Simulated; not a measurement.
# O on a Ta(111) slab cut from the Im-3m phase: a line through an energy map, part 3 of 4

Aim: follow the energy of O on a Ta(111) slab cut from the Im-3m phase (6 atoms of substrate and one adsorbate in a 1 × 1 cell) along one coordinate, position of O7 along the second surface vector, from above Ta6, with the other held at position of O7 along the first surface vector, from above Ta6 = 0.000.

DFT PBE+D3(BJ), scalar-relativistic, plane waves, PAW. The steps go on from the part before.

**6. Point (0/9, 6/9) of the map's two axes**

The input, input.yaml:

```yaml
crystal:
  lattice:
    - [4.6456887172, 0.0, 0.0]
    - [-2.3228443586, 4.0232844472, 0.0]
    - [0.0, 0.0, 21.4864870149]
  atoms:
    - { symbol: Ta, position: [0.6666666667, 0.3333333333, 0.1861635174] }
    - { symbol: Ta, position: [0.3333333333, 0.6666666667, 0.2302981048] }
    - { symbol: Ta, position: [0.0, 0.0, 0.2744326921] }
    - { symbol: Ta, position: [0.6666666667, 0.3333333333, 0.3174996272] }
    - { symbol: Ta, position: [0.3333333333, 0.6666666667, 0.3562984635] }
    - { symbol: Ta, position: [0.0, 0.0, 0.3949685683] }
    - { symbol: O, position: [0.0, 0.6666666667, 0.4973585029] }
basis:
  ecutwfc: 420
kpoints:
  mp_grid: { grid: [6, 6, 1] }
hamiltonian:
  xc: pbe
  pseudopotentials: { kind: paw, paw: { folder: soft_1 } }
  dispersion: d3bj
scf:
  occupations: { method: gaussian, width: 0.1 }
output:
  forces: true
  eigenvalues: true
efield:
  axis: 3
  dipole_correction: true
  ramp_width: 0.04
```

Command:

```sh
$ dft run input.yaml --threads 1 --pin off --max-ram 3072MiB --backend cpu --events-out ev --progress --plain --runs-dir out
```

The program printed:

```text
Warning: RAYON_NUM_THREADS=1 ignored (pool sized by the plan → 1); use --threads N
Engine: dft, aarch64-unknown-linux-gnu
Pseudopotentials: kind: paw
Pseudopotential: Ta, paw, valence charge 13, recommended cutoff 420 eV (normal), <dir>
Pseudopotential: O, paw, valence charge 6, recommended cutoff 420 eV (normal), <dir>
Functional definition: PBE
  parameter kappa = 0.804
  parameter beta = 0.06672455060314922
  exchange = pbe_x(kappa = kappa, mu = beta*pi^2/3)
  correlation = pbe_c(beta = beta)
Crystal: 7 atoms, lattice volume = 401.602 Å³
Basis set: ecut = 420 eV, 7925 PW (Γ), exchange–correlation on 64×64×288 points (8 copies of the dense FFT grid, shifted against one another)
Bands: 51, of which v1, the nominal top of the filled ones, is band 42 counted from 1 (41 counted from 0)
Symmetry: 1 space group operations
Space group: P1 (ITA 1), of the structure as read, at distance tolerance 7.4e-5 Å
k-points: 20 of 36 (time reversal used)
Non-local potential: Ta, projectors of the file, l = 0: 3, l = 1: 2, l = 2: 2, l = 3: 1
Non-local potential: O, projectors of the file, l = 0: 2, l = 1: 2, l = 2: 1
PAW form: soft (Blöchl's): semilocal exchange-correlation on the pseudo side does not see the compensation charge
PAW one-centre angular grid: Ta, 590 points (default); XC on 64 Gauss nodes
PAW one-centre angular grid: O, 110 points (default); XC on 64 Gauss nodes
Initial density: superposition of atomic densities (neutral atoms: chi_scale 0, normalization atom)
Initial wavefunctions: pseudopotential atomic-orbital guess
Functional: x = pbe(κ = 0.804, μ = 0.2195149727645171), c = pbe(β = 0.06672455060314922)
SCF iter   1: F=—  HF=-60166.571294 eV  |F-HF|=—  |Δ(HF+E_count)|=         —  Δρ=6.57e-2  dr2=7.79e1  ethr=3.10e-3  p=0.000 e·Å  D=7.85e-7 V/Å  ΔV_dip=-0.00 eV  dr2_dipole=2.45e1  V_vac-E_F(+/−)=7.31/7.31 eV  ⟨swp⟩=9.7  Hψ=5173  notcnv=0
efield: sawtooth ramp at fractional position 0.8218 (placed from the atoms, in the widest stretch of the axis that holds none; the zero of the levels goes with the place), width 0.0400; the density the first Hamiltonian is built on has a dipole p = 0.000 e·Å; the dipole correction subtracts the counter field D = 7.85e-7 V/Å, which shifts the + side's vacuum level by -0.00 eV against the − side's; the planar-averaged density in the ramp window peaks in size at 1.5e-6 e/Å³
preconditioner: auto → LDOS  [metal: Δε(μ)=0.006 eV  Ē_g=4.951 eV  σ=0.100 eV  W_gap=0.03  n_scr=68 (ndim 8)  ℏωp=11.1 eV  f_vac=0.579  D(μ)=8.86/eV (n_scr^D=66)  β→1.0]
SCF iter   2: F=—  HF=-60189.969479 eV  |F-HF|=—  |Δ(HF+E_count)|=    2.34e1  Δρ=1.58e-1  dr2=4.52e2  ethr=3.10e-3  p=-1.165 e·Å  D=-5.25e-1 V/Å  ΔV_dip=11.28 eV  dr2_dipole=2.11e2  V_vac-E_F(+/−)=11.86/0.58 eV  ⟨swp⟩=10.0  Hψ=4088  notcnv=0  defer=65  recentre
SCF iter   3: F=—  HF=-60162.627568 eV  |F-HF|=—  |Δ(HF+E_count)|=    2.73e1  Δρ=5.17e-2  dr2=3.82e1  ethr=3.10e-3  p=-0.017 e·Å  D=-7.83e-3 V/Å  ΔV_dip=0.17 eV  dr2_dipole=1.50e1  V_vac-E_F(+/−)=6.32/6.15 eV  ⟨swp⟩=5.7  Hψ=3286  notcnv=0  defer=60
SCF iter   4: F=—  HF=-60159.118261 eV  |F-HF|=—  |Δ(HF+E_count)|=    3.51e0  Δρ=1.45e-2  dr2=4.43e0  ethr=3.10e-3  p=-0.261 e·Å  D=-1.18e-1 V/Å  ΔV_dip=2.53 eV  dr2_dipole=2.00e0  V_vac-E_F(+/−)=7.44/4.91 eV  ⟨swp⟩=5.3  Hψ=1778  notcnv=0  defer=55
SCF iter   5: F=—  HF=-60159.851093 eV  |F-HF|=—  |Δ(HF+E_count)|=   7.33e-1  Δρ=7.05e-2  dr2=7.04e1  ethr=3.10e-3  p=-0.474 e·Å  D=-2.13e-1 V/Å  ΔV_dip=4.59 eV  dr2_dipole=2.10e1  V_vac-E_F(+/−)=8.31/3.73 eV  ⟨swp⟩=4.4  Hψ=1580  notcnv=0  defer=40  recentre
SCF iter   6: F=—  HF=-60160.058334 eV  |F-HF|=—  |Δ(HF+E_count)|=   2.07e-1  Δρ=4.20e-2  dr2=2.09e1  ethr=3.10e-3  p=-0.332 e·Å  D=-1.50e-1 V/Å  ΔV_dip=3.21 eV  dr2_dipole=6.22e0  V_vac-E_F(+/−)=7.16/3.95 eV  ⟨swp⟩=3.8  Hψ=1698  notcnv=0  defer=39
SCF iter   7: F=—  HF=-60159.145933 eV  |F-HF|=—  |Δ(HF+E_count)|=   9.12e-1  Δρ=2.62e-2  dr2=9.06e0  ethr=3.10e-3  p=-0.408 e·Å  D=-1.84e-1 V/Å  ΔV_dip=3.95 eV  dr2_dipole=2.75e0  V_vac-E_F(+/−)=7.78/3.82 eV  ⟨swp⟩=2.2  Hψ=1307  notcnv=0  defer=36
SCF iter   8: F=—  HF=-60158.970064 eV  |F-HF|=—  |Δ(HF+E_count)|=   1.76e-1  Δρ=3.02e-2  dr2=1.24e1  ethr=3.10e-3  p=-0.501 e·Å  D=-2.26e-1 V/Å  ΔV_dip=4.85 eV  dr2_dipole=3.90e0  V_vac-E_F(+/−)=8.32/3.47 eV  ⟨swp⟩=2.0  Hψ=1160  notcnv=0  defer=36
SCF iter   9: F=—  HF=-60158.850357 eV  |F-HF|=—  |Δ(HF+E_count)|=   1.20e-1  Δρ=4.19e-3  dr2=5.16e-2  ethr=3.10e-3  p=-0.484 e·Å  D=-2.18e-1 V/Å  ΔV_dip=4.68 eV  dr2_dipole=3.13e-3  V_vac-E_F(+/−)=8.26/3.57 eV  ⟨swp⟩=1.2  Hψ=1155  notcnv=0  defer=36
SCF iter  10: F=—  HF=-60158.855261 eV  |F-HF|=—  |Δ(HF+E_count)|=   4.90e-3  Δρ=8.43e-3  dr2=1.02e0  ethr=6.14e-5  p=-0.481 e·Å  D=-2.17e-1 V/Å  ΔV_dip=4.66 eV  dr2_dipole=3.16e-1  V_vac-E_F(+/−)=8.22/3.56 eV  ⟨swp⟩=3.0  Hψ=1465  notcnv=0  defer=36
SCF iter  11: F=—  HF=-60158.841202 eV  |F-HF|=—  |Δ(HF+E_count)|=   1.41e-2  Δρ=2.05e-3  dr2=3.04e-2  ethr=6.14e-5  p=-0.494 e·Å  D=-2.22e-1 V/Å  ΔV_dip=4.78 eV  dr2_dipole=6.53e-3  V_vac-E_F(+/−)=8.28/3.50 eV  ⟨swp⟩=1.4  Hψ=1002  notcnv=0  defer=36
SCF iter  12: F=—  HF=-60158.840823 eV  |F-HF|=—  |Δ(HF+E_count)|=   3.79e-4  Δρ=1.63e-3  dr2=3.61e-2  ethr=3.62e-5  p=-0.497 e·Å  D=-2.24e-1 V/Å  ΔV_dip=4.81 eV  dr2_dipole=1.18e-2  V_vac-E_F(+/−)=8.29/3.48 eV  ⟨swp⟩=1.2  Hψ=1013  notcnv=0  defer=36
SCF iter  13: F=—  HF=-60158.840490 eV  |F-HF|=—  |Δ(HF+E_count)|=   3.33e-4  Δρ=7.39e-4  dr2=6.13e-3  ethr=3.62e-5  p=-0.497 e·Å  D=-2.24e-1 V/Å  ΔV_dip=4.81 eV  dr2_dipole=2.10e-3  V_vac-E_F(+/−)=8.29/3.48 eV  ⟨swp⟩=1.4  Hψ=1047  notcnv=0  defer=36
SCF iter  14: F=—  HF=-60158.840414 eV  |F-HF|=—  |Δ(HF+E_count)|=   7.67e-5  Δρ=2.97e-4  dr2=1.21e-3  ethr=7.29e-6  p=-0.499 e·Å  D=-2.25e-1 V/Å  ΔV_dip=4.83 eV  dr2_dipole=3.58e-4  V_vac-E_F(+/−)=8.30/3.47 eV  ⟨swp⟩=1.9  Hψ=1153  notcnv=0  defer=37
SCF iter  15: F=—  HF=-60158.840404 eV  |F-HF|=—  |Δ(HF+E_count)|=   9.34e-6  Δρ=2.42e-4  dr2=6.81e-4  ethr=1.44e-6  p=-0.498 e·Å  D=-2.24e-1 V/Å  ΔV_dip=4.82 eV  dr2_dipole=2.26e-4  V_vac-E_F(+/−)=8.29/3.47 eV  ⟨swp⟩=2.0  Hψ=1184  notcnv=0  defer=37
SCF iter  16: F=—  HF=-60158.840400 eV  |F-HF|=—  |Δ(HF+E_count)|=   4.09e-6  Δρ=1.47e-4  dr2=2.53e-4  ethr=8.11e-7  p=-0.498 e·Å  D=-2.24e-1 V/Å  ΔV_dip=4.82 eV  dr2_dipole=8.31e-5  V_vac-E_F(+/−)=8.29/3.47 eV  ⟨swp⟩=1.7  Hψ=1044  notcnv=0  defer=37
SCF iter  17: F=—  HF=-60158.840397 eV  |F-HF|=—  |Δ(HF+E_count)|=   3.39e-6  Δρ=3.77e-5  dr2=1.71e-5  ethr=3.02e-7  p=-0.498 e·Å  D=-2.24e-1 V/Å  ΔV_dip=4.82 eV  dr2_dipole=5.50e-6  V_vac-E_F(+/−)=8.29/3.47 eV  ⟨swp⟩=1.7  Hψ=1119  notcnv=0  defer=36
SCF iter  18: F=—  HF=-60158.840760 eV  |F-HF|=—  |Δ(HF+E_count)|=   3.63e-4  Δρ=7.86e-6  dr2=8.21e-7  ethr=2.04e-8  p=-0.498 e·Å  D=-2.24e-1 V/Å  ΔV_dip=4.82 eV  dr2_dipole=2.47e-7  V_vac-E_F(+/−)=8.29/3.47 eV  ⟨swp⟩=1.6  Hψ=1128  notcnv=0  defer=36
SCF iter  19: F=-60158.840760 eV  HF=-60158.840760 eV  |F-HF|=9.60e-10  |Δ(HF+E_count)|=  7.28e-10  Δρ=8.87e-7  dr2=3.97e-9  ethr=1.19e-10  p=-0.498 e·Å  D=-2.24e-1 V/Å  ΔV_dip=4.82 eV  dr2_dipole=6.00e-12  V_vac-E_F(+/−)=8.29/3.47 eV  ⟨swp⟩=22.1  Hψ=5630  notcnv=0
SCF 1 converged in 19 iterations: F = -60158.840760 eV  dr2 = 3.97e-9
SCF converged after 19 iterations
Free energy (F): -60158.840760 eV
Harris-Foulkes:  -60158.840760 eV  (|F-HF|=9.60e-10)
Internal energy: -60158.769280 eV  (E = F + TS)
E sigma→0 (E₀):  -60158.805020 eV
Entropy (-TS):   -0.071480 eV (-10.211 meV/atom)
Fermi energy:    0.978363 eV
Dipole field:    D = -0.224304 V/Å  (p = -0.497820 e·Å, saw-weighted, corrected)
Work function:   Φ+ = 8.2925 eV   Φ− = 3.4730 eV
Levels:          The Fermi level and band energies are counted from a zero that moves with the ramp; work functions are not
--- Per-component energies (eV) ---
  E_band       = -2038.125154
  E_kinetic    = 2512.974998
  E_local      = -63927.735138  (includes V_loc(G=0)·N_el)
  E_nonlocal   = -13.265711
  E_hartree    = 30769.674534
  E_xc         = -1988.609853
  E_vxc        = -1478.905541  (∫ρ·V_xc dr)
  E_paw        = -49987.040425  (= ΣΔE_a)
  E_vpaw       = -656.931354  (= ΣTr[D̂ρ^β])
  E_aug_tail   = 0.001257  (compensation charges beyond the density's cutoff)
  E_efield     = 0.055832  (sawtooth field / dipole correction)
  E_vefield    = -13.615176  (∫n·V_field dr)
  E_ewald      = 22477.530363
  E_disp       = -2.355137  (pairwise vdW)
  E_smearing   = -0.071480  (= −TS)
  E_closure    = -0.000000  (closes the sum)
  Σ components = -60158.840760   (vs F -60158.840760, Δ=0.00e0)
--- Forces (eV/Å), atoms counted from 1 ---
  atom   1  Ta     0.01759685     0.01408331     2.01481664
  atom   2  Ta    -0.04058179     0.05604972    -0.43216046
  atom   3  Ta    -0.03232106    -0.09335104    -2.30035502
  atom   4  Ta    -0.11271695    -0.06350520    -0.30080196
  atom   5  Ta    -0.25029163     0.19937678     0.97838673
  atom   6  Ta     0.80068061    -1.38206831     3.75771008
  atom   7  O     -0.38236752     1.26941448    -3.71756385
  max |Σ_I F_I| component: 3.22e-5 eV/Å
--- Band table (eV; the first three rows and the last of 20) ---
  k-point 0: bands = ["-66.8764", "-66.7862", "-66.3182", "-66.2312", "-66.0701", "-65.9492", "-33.6308", "-33.5585", "-33.3480", "-33.3435", "-33.3300", "-33.3285", "-33.1345", "-33.1257", "-32.9506", "-32.8368", "-32.8335", "-32.7379", "-32.5438", "-32.3740", "-32.3722", "-32.2704", "-32.2332", "-32.2285", "-14.0140", "-6.0933", "-3.4976", "-2.4538", "-2.4470", "-0.9549", "-0.8690", "-0.8598", "-0.6719", "-0.2677", "-0.2645", "-0.1138", "0.0359", "0.0982", "0.3506", "0.6132", "0.6261", "0.8983", "0.9829", "1.2554", "1.3002", "1.3853", "2.2505", "3.4016", "3.4050", "3.8738", "4.0305"]
  k-point 1: bands = ["-66.8760", "-66.7853", "-66.3118", "-66.2346", "-66.0731", "-65.9507", "-33.6433", "-33.5690", "-33.4092", "-33.3737", "-33.3372", "-33.3213", "-33.1037", "-33.0963", "-32.9636", "-32.7973", "-32.7930", "-32.6960", "-32.5503", "-32.3754", "-32.3668", "-32.2933", "-32.2607", "-32.2284", "-14.0112", "-5.7078", "-3.3354", "-2.3367", "-2.2233", "-1.4735", "-1.3718", "-0.8814", "-0.8152", "-0.4423", "-0.2305", "0.0423", "0.1455", "0.2718", "0.4475", "0.6591", "0.7907", "0.9824", "1.0232", "1.3573", "1.4547", "1.6818", "2.4056", "3.0576", "3.2328", "3.8133", "3.8962"]
  k-point 2: bands = ["-66.8752", "-66.7837", "-66.2961", "-66.2441", "-66.0793", "-65.9538", "-33.6696", "-33.5919", "-33.4953", "-33.3591", "-33.3505", "-33.3182", "-33.1333", "-33.0692", "-32.8677", "-32.7946", "-32.7173", "-32.6596", "-32.5554", "-32.4333", "-32.3560", "-32.3308", "-32.2436", "-32.2289", "-14.0059", "-4.6709", "-2.9917", "-2.4998", "-2.0442", "-1.7393", "-1.5982", "-0.8828", "-0.7773", "-0.6609", "-0.2446", "-0.0568", "0.0771", "0.2303", "0.4472", "0.5523", "0.8086", "0.9540", "1.1804", "1.6895", "1.7458", "2.1026", "2.2018", "2.6911", "2.9469", "3.4694", "3.6593"]
  k-point 19: bands = ["-66.8748", "-66.7829", "-66.2846", "-66.2523", "-66.0825", "-65.9553", "-33.6937", "-33.6003", "-33.5313", "-33.3688", "-33.3258", "-33.2939", "-33.1407", "-33.0644", "-32.8455", "-32.7840", "-32.6852", "-32.6817", "-32.5713", "-32.4267", "-32.3505", "-32.3477", "-32.2327", "-32.2276", "-14.0029", "-3.4983", "-3.2089", "-2.7732", "-2.6581", "-1.4078", "-0.9273", "-0.6893", "-0.6407", "-0.5653", "-0.5455", "-0.3598", "-0.0233", "0.1077", "0.2734", "0.3975", "0.7713", "0.8462", "0.9895", "1.5174", "1.6743", "2.1271", "2.2717", "2.4679", "3.1257", "3.3465", "3.7785"]
```

Wall time 75 s (1 thread of Arm Neoverse V1, shared host); peak memory 0.62 GiB.

Read from this run: work function 8.29 eV (top face), 3.47 eV (bottom face); dipole along +c -0.498 e·Å per cell.

[end of part 3 of 4]
